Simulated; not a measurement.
# H4C: candidate structures, part 2 of 3

Aim: relax 2 candidate structures of H4C by the same steps and rank them by energy.

DFT PBE, scalar-relativistic, plane waves, PAW. Earlier steps stand in the parts before.

## (7) A first look at the start (candidate B)

input.yaml

```yaml
crystal:
  lattice:
    - [-1.862490874, 1.862490874, 3.6468031188]
    - [1.862490874, -1.862490874, 3.6468031188]
    - [1.862490874, 1.862490874, -3.6468031188]
  atoms:
    - { symbol: H, position: [0.237, 0.237, 0.0] }
    - { symbol: H, position: [0.763, 0.763, 0.0] }
    - { symbol: H, position: [0.5, 0.0, 0.5] }
    - { symbol: H, position: [0.0, 0.5, 0.5] }
    - { symbol: C, position: [0.0, 0.0, 0.0] }
basis:
  ecutwfc: 420
kpoints:
  mp_grid: { grid: [6, 6, 6] }
hamiltonian:
  xc: pbe
scf:
  occupations: { method: gaussian, width: 0.1 }
  lower_state_search: "off"
output:
  forces: true
  stress: true
  eigenvalues: true
```

Command:

```console
$ dft run input.yaml --threads 1 --pin off --max-ram 2560MiB --backend cpu --events-out ev --progress --plain --runs-dir out
```

Log, cut to the lines that bear on the results:

```text
[...]
SCF converged after 6 iterations
Free energy (F): -305.322835 eV
[...]
E sigma→0 (E₀):  -305.313358 eV
Entropy (-TS):   -0.018955 eV (-3.791 meV/atom)
Fermi energy:    -1.079636 eV
[...]
--- Forces (eV/Å), atoms counted from 1 ---
  atom   1  H      0.00000000     0.00000000    -2.80428997
  atom   2  H      0.00000000     0.00000000     2.80428997
  atom   3  H      0.00000000     0.00000000    -0.00000000
  atom   4  H      0.00000000     0.00000000    -0.00000000
  atom   5  C     -0.00000000    -0.00000000     0.00000000
[...]
--- Stress (GPa, compression-positive) ---
      -23.162830       0.000000       0.000000
        0.000000     -23.162830       0.000000
        0.000000      -0.000000     -31.197162
  P = ⅓ Tr σ = -25.8409 GPa (-258.409 kbar)
--- Band table (eV; the first three rows and the last of 30) ---
  k-point 0: bands = ["-11.7857", "-3.7054", "-1.9607", "-0.9612", "-0.9612", "-0.5678", "0.3115", "3.3260", "9.5535"]
[...]
```

It took 0.85 s on 1 thread of Arm Neoverse V2, shared host; peak memory 0.28 GiB.

The probe gives pressure -25.8 GPa, largest force 2.80 eV/Å, gap on this mesh none (metal). Stress or forces are large, so a loose relaxation on a coarse mesh comes first.

## (8) Rough relaxation on the coarse mesh (candidate B)

input.yaml, as its differences from that of step 7:

```diff
@@ -24 +24,6 @@
   eigenvalues: true
+relax:
+  adjacent_minimum: "off"
+  f_tol: 0.04
+  max_steps: 70
+  cell: { stress_tol: 0.4 }
```

Command:

```console
$ dft run input.yaml --threads 1 --pin off --max-ram 2560MiB --backend cpu --events-out ev --progress --plain --runs-dir out
```

Log:

```text
Warning: RAYON_NUM_THREADS=1 ignored (pool sized by the plan → 1); use --threads N
[... 9 set-up lines as earlier in the session ...]
Crystal: 5 atoms, lattice volume = 50.601 Å³
Basis set: ecut = 420 eV, 1009 PW (Γ), exchange–correlation on 64×64×64 points (8 copies of the dense FFT grid, shifted against one another)
Bands: 9, of which v1, the nominal top of the filled ones, is band 4 counted from 1 (3 counted from 0)
Symmetry: 16 space group operations
Space group: I4/mmm (ITA 139), of the structure as read, at distance tolerance 3.7e-5 Å
k-points: 30 of 216
[... 8 set-up lines as earlier in the session ...]
SCF iter   1: F=—  HF=-305.319688 eV  |F-HF|=—  |Δ(HF+E_count)|=         —  Δρ=3.18e-3  dr2=4.18e-3  ethr=1.77e-3  ⟨swp⟩=4.4  Hψ=1641  notcnv=0
preconditioner: auto → Kerker (q_TF=auto, 2.006 Å⁻¹)  [metal: Δε(μ)=0.022 eV  Ē_g=9.130 eV  σ=0.100 eV  W_gap=0.12  n_scr=10 (ndim 8)  ℏωp=14.8 eV  f_vac=0.000  D(μ)=3.80/eV (n_scr^D=36)]
SCF iter   2: F=—  HF=-305.321535 eV  |F-HF|=—  |Δ(HF+E_count)|=   1.85e-3  Δρ=1.96e-3  dr2=1.34e-3  ethr=5.22e-5  ⟨swp⟩=1.0  Hψ=510  notcnv=0
SCF iter   3: F=—  HF=-305.322763 eV  |F-HF|=—  |Δ(HF+E_count)|=   1.23e-3  Δρ=4.92e-4  dr2=9.91e-5  ethr=1.68e-5  ⟨swp⟩=2.0  Hψ=379  notcnv=0
SCF iter   4: F=—  HF=-305.322822 eV  |F-HF|=—  |Δ(HF+E_count)|=   5.93e-5  Δρ=1.56e-4  dr2=1.38e-5  ethr=1.24e-6  ⟨swp⟩=2.0  Hψ=334  notcnv=0
SCF iter   5: F=—  HF=-305.322834 eV  |F-HF|=—  |Δ(HF+E_count)|=   1.19e-5  Δρ=4.45e-5  dr2=1.18e-6  ethr=1.72e-7  ⟨swp⟩=2.5  Hψ=352  notcnv=0
SCF iter   6: F=-305.322835 eV  HF=-305.322835 eV  |F-HF|=4.59e-8  |Δ(HF+E_count)|=   1.28e-6  Δρ=6.45e-6  dr2=3.90e-8  ethr=1.25e-9  ⟨swp⟩=3.4  Hψ=1073  notcnv=0
SCF 1 converged in 6 iterations: F = -305.322835 eV  dr2 = 3.90e-8
relax step   1: F+E_penalty+E_count = -305.32283507 eV  Δ(F+E_penalty+E_count) = +0.000e0 eV  max|allowed force component| = 2.804e0 eV/Å  Δτ_max = 0.0000 Å  P = -25.841 GPa  Ω = 50.601 Å³  (6 SCF iters, dr2 threshold 1.00e-7 eV, accepted)
Crystal: 5 atoms, lattice volume = 43.671 Å³
Basis set: ecut = 420 eV, 835 PW (Γ), exchange–correlation on 64×64×64 points (8 copies of the dense FFT grid, shifted against one another)
[... 2 set-up lines as earlier in the session ...]
SCF iter   1: F=—  HF=-308.114930 eV  |F-HF|=—  |Δ(HF+E_count)|=         —  Δρ=4.40e-2  dr2=1.37e0  ethr=3.10e-3  ⟨swp⟩=4.9  Hψ=1740  notcnv=0
preconditioner: auto → none  [insulator: Δε(μ)=0.161 eV  Ē_g=10.876 eV  σ=0.100 eV  W_gap=0.73  n_scr=10 (ndim 8)  ℏωp=15.9 eV  f_vac=0.000  D(μ)=0.96/eV (n_scr^D=10)  ε∞_Penn≈3.1]
SCF iter   2: F=—  HF=-307.867162 eV  |F-HF|=—  |Δ(HF+E_count)|=   2.48e-1  Δρ=1.26e-2  dr2=1.05e-1  ethr=3.10e-3  ⟨swp⟩=2.1  Hψ=634  notcnv=0  defer=23
SCF iter   3: F=—  HF=-307.860906 eV  |F-HF|=—  |Δ(HF+E_count)|=   6.26e-3  Δρ=7.88e-3  dr2=2.93e-2  ethr=1.31e-3  ⟨swp⟩=2.1  Hψ=298  notcnv=0  defer=23
SCF iter   4: F=—  HF=-307.863568 eV  |F-HF|=—  |Δ(HF+E_count)|=   2.66e-3  Δρ=8.15e-3  dr2=3.82e-2  ethr=3.66e-4  ⟨swp⟩=2.4  Hψ=413  notcnv=0  defer=23
SCF iter   5: F=—  HF=-307.860590 eV  |F-HF|=—  |Δ(HF+E_count)|=   2.98e-3  Δρ=4.83e-3  dr2=1.34e-2  ethr=3.66e-4  ⟨swp⟩=1.0  Hψ=341  notcnv=0  defer=22
SCF iter   6: F=—  HF=-307.859108 eV  |F-HF|=—  |Δ(HF+E_count)|=   1.48e-3  Δρ=1.21e-3  dr2=8.41e-4  ethr=1.68e-4  ⟨swp⟩=1.0  Hψ=248  notcnv=0  defer=22
SCF iter   7: F=—  HF=-307.859014 eV  |F-HF|=—  |Δ(HF+E_count)|=   9.38e-5  Δρ=1.82e-4  dr2=1.77e-5  ethr=1.05e-5  ⟨swp⟩=1.0  Hψ=285  notcnv=0  defer=21
SCF iter   8: F=—  HF=-307.859014 eV  |F-HF|=—  |Δ(HF+E_count)|=   2.38e-9  Δρ=1.01e-4  dr2=5.55e-6  ethr=2.21e-7  ⟨swp⟩=1.2  Hψ=288  notcnv=0  defer=21
SCF iter   9: F=-307.859014 eV  HF=-307.859014 eV  |F-HF|=1.94e-7  |Δ(HF+E_count)|=   5.46e-7  Δρ=2.09e-5  dr2=2.58e-7  ethr=6.25e-9  ⟨swp⟩=5.9  Hψ=1163  notcnv=0
SCF 2 converged in 9 iterations: F = -307.859014 eV  dr2 = 2.58e-7
relax step   2: F+E_penalty+E_count = -307.85901356 eV  Δ(F+E_penalty+E_count) = -2.536e0 eV  max|allowed force component| = 4.129e0 eV/Å  Δτ_max = 0.1960 Å  P = -29.301 GPa  Ω = 43.671 Å³  energy of the carried Pulay correction = +8.882e-3 eV  (9 SCF iters, dr2 threshold 5.00e-7 eV, accepted)
Crystal: 5 atoms, lattice volume = 39.388 Å³
Basis set: ecut = 420 eV, 763 PW (Γ), exchange–correlation on 64×64×64 points (8 copies of the dense FFT grid, shifted against one another)
SCF iter   1: F=—  HF=-310.336303 eV  |F-HF|=—  |Δ(HF+E_count)|=         —  Δρ=4.33e-2  dr2=9.48e-1  ethr=3.10e-3  ⟨swp⟩=4.5  Hψ=1725  notcnv=0
preconditioner: auto → none  [insulator: Δε(μ)=0.269 eV  Ē_g=12.638 eV  σ=0.100 eV  W_gap=0.79  n_scr=10 (ndim 8)  ℏωp=16.7 eV  f_vac=0.000  D(μ)=0.67/eV (n_scr^D=0)  ε∞_Penn≈2.8]
SCF iter   2: F=—  HF=-310.144760 eV  |F-HF|=—  |Δ(HF+E_count)|=   1.92e-1  Δρ=1.67e-2  dr2=1.17e-1  ethr=3.10e-3  ⟨swp⟩=2.1  Hψ=621  notcnv=0  defer=16
SCF iter   3: F=—  HF=-310.117754 eV  |F-HF|=—  |Δ(HF+E_count)|=   2.70e-2  Δρ=2.39e-3  dr2=1.27e-3  ethr=1.46e-3  ⟨swp⟩=2.7  Hψ=413  notcnv=0  defer=27
SCF iter   4: F=—  HF=-310.118700 eV  |F-HF|=—  |Δ(HF+E_count)|=   9.46e-4  Δρ=6.90e-4  dr2=1.67e-4  ethr=1.59e-5  ⟨swp⟩=2.3  Hψ=390  notcnv=0  defer=27
SCF iter   5: F=—  HF=-310.118755 eV  |F-HF|=—  |Δ(HF+E_count)|=   5.58e-5  Δρ=1.99e-4  dr2=1.71e-5  ethr=2.09e-6  ⟨swp⟩=2.3  Hψ=385  notcnv=0  defer=27
SCF iter   6: F=—  HF=-310.118754 eV  |F-HF|=—  |Δ(HF+E_count)|=   1.71e-6  Δρ=1.12e-4  dr2=5.81e-6  ethr=2.13e-7  ⟨swp⟩=1.0  Hψ=244  notcnv=0  defer=27
SCF iter   7: F=-310.118753 eV  HF=-310.118753 eV  |F-HF|=6.35e-8  |Δ(HF+E_count)|=   9.56e-7  Δρ=1.41e-5  dr2=8.96e-8  ethr=6.25e-9  ⟨swp⟩=6.8  Hψ=1250  notcnv=0
SCF 3 converged in 7 iterations: F = -310.118753 eV  dr2 = 8.96e-8
relax step   3: F+E_penalty+E_count = -310.11875265 eV  Δ(F+E_penalty+E_count) = -2.260e0 eV  max|allowed force component| = 3.021e0 eV/Å  Δτ_max = 0.1920 Å  P = -23.029 GPa  Ω = 39.388 Å³  energy of the carried Pulay correction = +1.506e-2 eV  (7 SCF iters, dr2 threshold 5.00e-7 eV, accepted)
[... from here on, the SCF cycles and remarks between the steps are left out ...]
relax step   4: F+E_penalty+E_count = -310.58735879 eV  Δ(F+E_penalty+E_count) = -4.686e-1 eV  max|allowed force component| = 3.918e0 eV/Å  Δτ_max = 0.1949 Å  P = +0.238 GPa  Ω = 35.033 Å³  energy of the carried Pulay correction = +2.197e-2 eV  (6 SCF iters, dr2 threshold 5.00e-7 eV, accepted)
relax step   5: F+E_penalty+E_count = -311.25073319 eV  Δ(F+E_penalty+E_count) = -6.634e-1 eV  max|allowed force component| = 4.261e-1 eV/Å  Δτ_max = 0.1002 Å  P = -9.748 GPa  Ω = 31.725 Å³  energy of the carried Pulay correction = +2.771e-2 eV  (6 SCF iters, dr2 threshold 5.00e-7 eV, accepted)
relax step   6: F+E_penalty+E_count = -311.42612943 eV  Δ(F+E_penalty+E_count) = -1.754e-1 eV  max|allowed force component| = 8.835e-2 eV/Å  Δτ_max = 0.0064 Å  P = -1.378 GPa  Ω = 28.053 Å³  energy of the carried Pulay correction = +3.464e-2 eV  (7 SCF iters, dr2 threshold 5.00e-7 eV, accepted)
relax step   7: F+E_penalty+E_count = -311.43057591 eV  Δ(F+E_penalty+E_count) = -4.446e-3 eV  max|allowed force component| = 1.504e-2 eV/Å  Δτ_max = 0.0110 Å  P = +0.444 GPa  Ω = 27.699 Å³  energy of the carried Pulay correction = +3.534e-2 eV  (6 SCF iters, dr2 threshold 5.00e-7 eV, accepted)
relax step   8: F+E_penalty+E_count = -311.43385460 eV  Δ(F+E_penalty+E_count) = -3.279e-3 eV  max|allowed force component| = 8.488e-2 eV/Å  Δτ_max = 0.0239 Å  P = +1.094 GPa  Ω = 27.954 Å³  energy of the carried Pulay correction = +3.484e-2 eV  (6 SCF iters, dr2 threshold 5.00e-7 eV, accepted)
relax step   9: F+E_penalty+E_count = -311.44557328 eV  Δ(F+E_penalty+E_count) = -1.172e-2 eV  max|allowed force component| = 2.985e-1 eV/Å  Δτ_max = 0.0353 Å  P = +2.030 GPa  Ω = 28.357 Å³  energy of the carried Pulay correction = +3.404e-2 eV  (6 SCF iters, dr2 threshold 5.00e-7 eV, accepted)
relax step  10: F+E_penalty+E_count = -311.46242582 eV  Δ(F+E_penalty+E_count) = -1.685e-2 eV  max|allowed force component| = 3.800e-1 eV/Å  Δτ_max = 0.0530 Å  P = +4.269 GPa  Ω = 28.765 Å³  energy of the carried Pulay correction = +3.325e-2 eV  (5 SCF iters, dr2 threshold 5.00e-7 eV, accepted)
relax step  11: F+E_penalty+E_count = -311.48162377 eV  Δ(F+E_penalty+E_count) = -1.920e-2 eV  max|allowed force component| = 1.431e-1 eV/Å  Δτ_max = 0.0329 Å  P = +2.429 GPa  Ω = 29.945 Å³  energy of the carried Pulay correction = +3.100e-2 eV  (6 SCF iters, dr2 threshold 5.00e-7 eV, accepted)
relax step  12: F+E_penalty+E_count = -311.49605940 eV  Δ(F+E_penalty+E_count) = -1.444e-2 eV  max|allowed force component| = 1.109e-1 eV/Å  Δτ_max = 0.0473 Å  P = +1.080 GPa  Ω = 31.600 Å³  energy of the carried Pulay correction = +2.794e-2 eV  (5 SCF iters, dr2 threshold 5.00e-7 eV, accepted)
relax step  13: F+E_penalty+E_count = -311.50344619 eV  Δ(F+E_penalty+E_count) = -7.387e-3 eV  max|allowed force component| = 1.466e-1 eV/Å  Δτ_max = 0.0437 Å  P = +0.570 GPa  Ω = 33.000 Å³  energy of the carried Pulay correction = +2.545e-2 eV  (6 SCF iters, dr2 threshold 5.00e-7 eV, accepted)
relax step  14: F+E_penalty+E_count = -311.50598376 eV  Δ(F+E_penalty+E_count) = -2.538e-3 eV  max|allowed force component| = 1.199e-1 eV/Å  Δτ_max = 0.0374 Å  P = -0.125 GPa  Ω = 34.291 Å³  energy of the carried Pulay correction = +2.322e-2 eV  (6 SCF iters, dr2 threshold 5.00e-7 eV, accepted)
relax step  15: F+E_penalty+E_count = -311.50893446 eV  Δ(F+E_penalty+E_count) = -2.951e-3 eV  max|allowed force component| = 5.146e-2 eV/Å  Δτ_max = 0.0006 Å  P = -0.200 GPa  Ω = 34.090 Å³  energy of the carried Pulay correction = +2.357e-2 eV  (5 SCF iters, dr2 threshold 5.00e-7 eV, accepted)
relax step  16: F+E_penalty+E_count = -311.50981497 eV  Δ(F+E_penalty+E_count) = -8.805e-4 eV  max|allowed force component| = 2.417e-2 eV/Å  Δτ_max = 0.0009 Å  P = +0.565 GPa  Ω = 33.592 Å³  energy of the carried Pulay correction = +2.442e-2 eV  (4 SCF iters, dr2 threshold 5.00e-7 eV, accepted)
relax step  17: F+E_penalty+E_count = -311.51038535 eV  Δ(F+E_penalty+E_count) = -5.704e-4 eV  max|allowed force component| = 1.359e-2 eV/Å  Δτ_max = 0.0048 Å  P = -0.046 GPa  Ω = 33.744 Å³  energy of the carried Pulay correction = +2.416e-2 eV  (5 SCF iters, dr2 threshold 5.00e-7 eV, accepted)
relax step  18: F+E_penalty+E_count = -311.51205082 eV  Δ(F+E_penalty+E_count) = -1.665e-3 eV  max|allowed force component| = 4.237e-2 eV/Å  Δτ_max = 0.0000 Å  P = +0.002 GPa  Ω = 33.744 Å³  stress off target by 5.09e-1 GPa  SCF on the basis re-selected at this cell (its energy is not comparable with the rows above)  (4 SCF iters)
relax step  19: F+E_penalty+E_count = -311.51489892 eV  Δ(F+E_penalty+E_count) = -2.848e-3 eV  max|allowed force component| = 1.802e-2 eV/Å  Δτ_max = 0.0219 Å  P = +0.181 GPa  Ω = 34.355 Å³  energy of the carried Pulay correction = -1.197e-3 eV  (4 SCF iters, dr2 threshold 5.00e-7 eV, accepted)
relax step  20: F+E_penalty+E_count = -311.51455314 eV  Δ(F+E_penalty+E_count) = +3.458e-4 eV  max|allowed force component| = 8.456e-2 eV/Å  Δτ_max = 0.0401 Å  P = +0.366 GPa  Ω = 35.703 Å³  energy of the carried Pulay correction = -3.865e-3 eV  (5 SCF iters, dr2 threshold 4.73e-7 eV, accepted)
relax step  21: F+E_penalty+E_count = -311.51479795 eV  Δ(F+E_penalty+E_count) = -2.448e-4 eV  max|allowed force component| = 2.813e-2 eV/Å  Δτ_max = 0.0034 Å  P = -0.119 GPa  Ω = 35.714 Å³  energy of the carried Pulay correction = -3.884e-3 eV  (4 SCF iters, dr2 threshold 5.00e-7 eV, accepted)
Basis set: ecut = 420 eV, 723 PW (Γ), exchange–correlation on 72×72×72 points (8 copies of the dense FFT grid, shifted against one another)
iter 1 solved again at ethr=1.71e-7 eV; its pass at ethr=3.10e-3 eV (dr2=1.37e-5 eV) is discarded
SCF iter   1: F=—  HF=-311.519496 eV  |F-HF|=—  |Δ(HF+E_count)|=         —  Δρ=5.31e-4  dr2=9.79e-6  ethr=1.71e-7  ⟨swp⟩=2.8  Hψ=2340  notcnv=0
preconditioner: auto → LDOS  [metal: Δε(μ)=0.051 eV  Ē_g=14.879 eV  σ=0.100 eV  W_gap=0.28  n_scr=2 (ndim 8)  ℏωp=17.6 eV  f_vac=0.031  D(μ)=1.38/eV (n_scr^D=10)  β→1.0]
SCF iter   2: F=—  HF=-311.521349 eV  |F-HF|=—  |Δ(HF+E_count)|=   1.85e-3  Δρ=5.30e-5  dr2=1.22e-6  ethr=1.22e-7  ⟨swp⟩=2.0  Hψ=392  notcnv=0
SCF iter   3: F=—  HF=-311.521348 eV  |F-HF|=—  |Δ(HF+E_count)|=   1.07e-6  Δρ=1.04e-5  dr2=3.79e-8  ethr=1.53e-8  ⟨swp⟩=2.2  Hψ=376  notcnv=0
SCF iter   4: F=-311.521348 eV  HF=-311.521348 eV  |F-HF|=1.26e-9  |Δ(HF+E_count)|=   4.86e-8  Δρ=1.99e-6  dr2=2.38e-9  ethr=4.00e-11  ⟨swp⟩=5.8  Hψ=1317  notcnv=0
SCF 22 converged in 4 iterations: F = -311.521348 eV  dr2 = 2.38e-9
relax step  22: F+E_penalty+E_count = -311.52134844 eV  Δ(F+E_penalty+E_count) = -6.550e-3 eV  max|allowed force component| = 3.909e-2 eV/Å  Δτ_max = 0.0000 Å  P = +0.054 GPa  Ω = 35.714 Å³  stress off target by 6.62e-2 GPa  SCF on the basis re-selected at this cell (its energy is not comparable with the rows above)  (4 SCF iters)
basis re-selected at this cell: Δ(F+E_penalty+E_count) = -6.550e-3 eV, ΔP = +0.173 GPa vs the last step (what re-selecting the basis moved, of the pressure what is left beyond the Pulay correction that the steps carried, after the strain that the cell walked since its last selection, with what the two solves' SCF thresholds leave and, on support functions, any second-order correction that the steps lacked; it is no measure of the basis error at this ecutwfc). The dense FFT grid was sized anew with the basis: this SCF ran on 36×36×36 points, the steps before it on 32×32×32, so part of this shift can come from that change (see relax.cell in the input reference). This SCF's stress stands 6.62e-2 GPa from its target on what of the cell is left free (relax.cell.stress_tol is 4.00e-1 GPa) and its largest allowed force component is 3.91e-2 eV/Å (relax.f_tol is 4.00e-2 eV/Å): within both
SCF converged after 4 iterations
Free energy (F): -311.521348 eV
Harris-Foulkes:  -311.521348 eV  (|F-HF|=1.26e-9)
Internal energy: -311.514467 eV  (E = F + TS)
E sigma→0 (E₀):  -311.517908 eV
Entropy (-TS):   -0.006882 eV (-1.376 meV/atom)
Fermi energy:    2.195304 eV
--- Per-component energies (eV) ---
  E_band       = -49.359005
  E_kinetic    = 143.407164
  E_local      = -313.682358  (includes V_loc(G=0)·N_el)
  E_nonlocal   = 32.651687
  E_hartree    = 101.066970
  E_xc         = -83.169082
  E_vxc        = -104.922710  (∫ρ·V_xc dr)
  E_paw        = -101.069707  (= ΣΔE_a)
  E_vpaw       = -8.943016  (= ΣTr[D̂ρ^β])
  E_aug_tail   = -0.004581  (compensation charges beyond the density's cutoff)
  E_ewald      = -90.714559
  E_smearing   = -0.006882  (= −TS)
  E_closure    = -0.000000  (closes the sum)
  Σ components = -311.521348   (vs F -311.521348, Δ=0.00e0)
--- Forces (eV/Å), atoms counted from 1 ---
  atom   1  H      0.00000000     0.00000000    -0.03908921
  atom   2  H      0.00000000     0.00000000     0.03908921
  atom   3  H      0.00000000     0.00000000     0.00000000
  atom   4  H      0.00000000     0.00000000    -0.00000000
  atom   5  C     -0.00000000     0.00000000    -0.00000000
  max |Σ_I F_I| component: 9.56e-30 eV/Å
--- Stress (GPa, compression-positive) ---
        0.066248       0.000000       0.000000
        0.000000       0.066248       0.000000
        0.000000      -0.000000       0.029492
  P = ⅓ Tr σ = 0.0540 GPa (0.540 kbar)
--- Band table (eV; the first three rows and the last of 30) ---
  k-point 0: bands = ["-14.3070", "-6.8979", "0.5410", "1.7368", "1.7368", "3.0820", "5.7020", "11.9316", "15.6297"]
  k-point 1: bands = ["-13.5873", "-6.5767", "-2.1700", "-1.2975", "2.0333", "8.3294", "8.6817", "10.6219", "12.9812"]
  k-point 2: bands = ["-11.6759", "-5.9473", "-4.9652", "-4.2424", "4.5410", "9.5649", "9.8293", "9.8624", "12.7123"]
  k-point 29: bands = ["-14.2150", "-7.5107", "1.7167", "1.7167", "2.9964", "3.0587", "4.9121", "8.8998", "16.1978"]
--- Relaxed structure (20 steps of the walk, 20 accepted, 2 SCFs on fresh bases) ---
  F+E_penalty+E_count = -311.52134844 eV   max|allowed force component| = 3.909e-2 eV/Å   (the final SCF, on the basis selected at the relaxed cell)
  cell:  # Å, volume = 35.7135 Å³
    - [-1.4061140115035178, 1.4061140115035178, 4.51576660200331]
    - [1.4061140115035178, -1.4061140115035178, 4.51576660200331]
    - [1.4061140115035178, 1.4061140115035178, -4.51576660200331]
  atoms:
    - { symbol: H, position: [0.12350168093035561, 0.12350168093035561, -5.421928212105555e-34] }
    - { symbol: H, position: [0.8764983190696441, 0.8764983190696441, -2.082402689497107e-34] }
    - { symbol: H, position: [0.5, -1.6054312614902586e-19, 0.5] }
    - { symbol: H, position: [-1.605431261490268e-19, 0.5, 0.5] }
    - { symbol: C, position: [-1.6054312614902665e-19, -1.6054312614902682e-19, -1.3935467029453985e-34] }
```

Run time: 21 s. Hardware: 1 thread of Arm Neoverse V2, shared host; peak memory 0.3 GiB.

Step by step:

| step | E - E(step 1) (eV/cell) | largest force component (eV/Å) | pressure (GPa) | volume (Å³) |
| --- | --- | --- | --- | --- |
| 1 | 0.0000 | 2.8043 | -25.84 | 50.60 |
| 2 | -2.5362 | 4.1290 | -29.30 | 43.67 |
| 3 | -4.7959 | 3.0205 | -23.03 | 39.39 |
| 4 | -5.2645 | 3.9178 | 0.24 | 35.03 |
| 5 | -5.9279 | 0.4261 | -9.75 | 31.73 |
| 6 | -6.1033 | 0.0883 | -1.38 | 28.05 |
| 7 | -6.1077 | 0.0150 | 0.44 | 27.70 |
| 8 | -6.1110 | 0.0849 | 1.09 | 27.95 |
| 9 | -6.1227 | 0.2985 | 2.03 | 28.36 |
| 10 | -6.1396 | 0.3800 | 4.27 | 28.77 |
| 11 | -6.1588 | 0.1431 | 2.43 | 29.94 |
| 12 | -6.1732 | 0.1109 | 1.08 | 31.60 |
| 13 | -6.1806 | 0.1466 | 0.57 | 33.00 |
| 14 | -6.1831 | 0.1199 | -0.12 | 34.29 |
| 15 | -6.1861 | 0.0515 | -0.20 | 34.09 |
| 16 | -6.1870 | 0.0242 | 0.57 | 33.59 |
| 17 | -6.1875 | 0.0136 | -0.05 | 33.74 |
| 18 | -6.1892 | 0.0424 | 0.00 | 33.74 |
| 19 | -6.1921 | 0.0180 | 0.18 | 34.35 |
| 20 | -6.1917 | 0.0846 | 0.37 | 35.70 |
| 21 | -6.1920 | 0.0281 | -0.12 | 35.71 |
| 22 | -6.1985 | 0.0391 | 0.05 | 35.71 |

Step 1 is the start. Steps 18, 22 each repeat the geometry before them on a plane-wave basis chosen anew, so the energy can jump there without any move.

Lengths and angles in the start's conventional setting:

|  | before | after | change |
| --- | --- | --- | --- |
| a (Å) | 3.725 | 2.812 | -24.5 % |
| b (Å) | 3.725 | 2.812 | -24.5 % |
| c (Å) | 7.294 | 9.032 | +23.8 % |
| volume (Å³/atom) | 10.12 | 7.14 | -29.4 % |
| shortest distance (Å) | 1.729 | 1.115 | -35.5 % |
| space group (0.01 Å) | I4/mmm | I4/mmm | same |

The run keeps the 16 symmetry operations of the start, so it could not have lowered the symmetry.

(Part 2 of 3 ends here.)
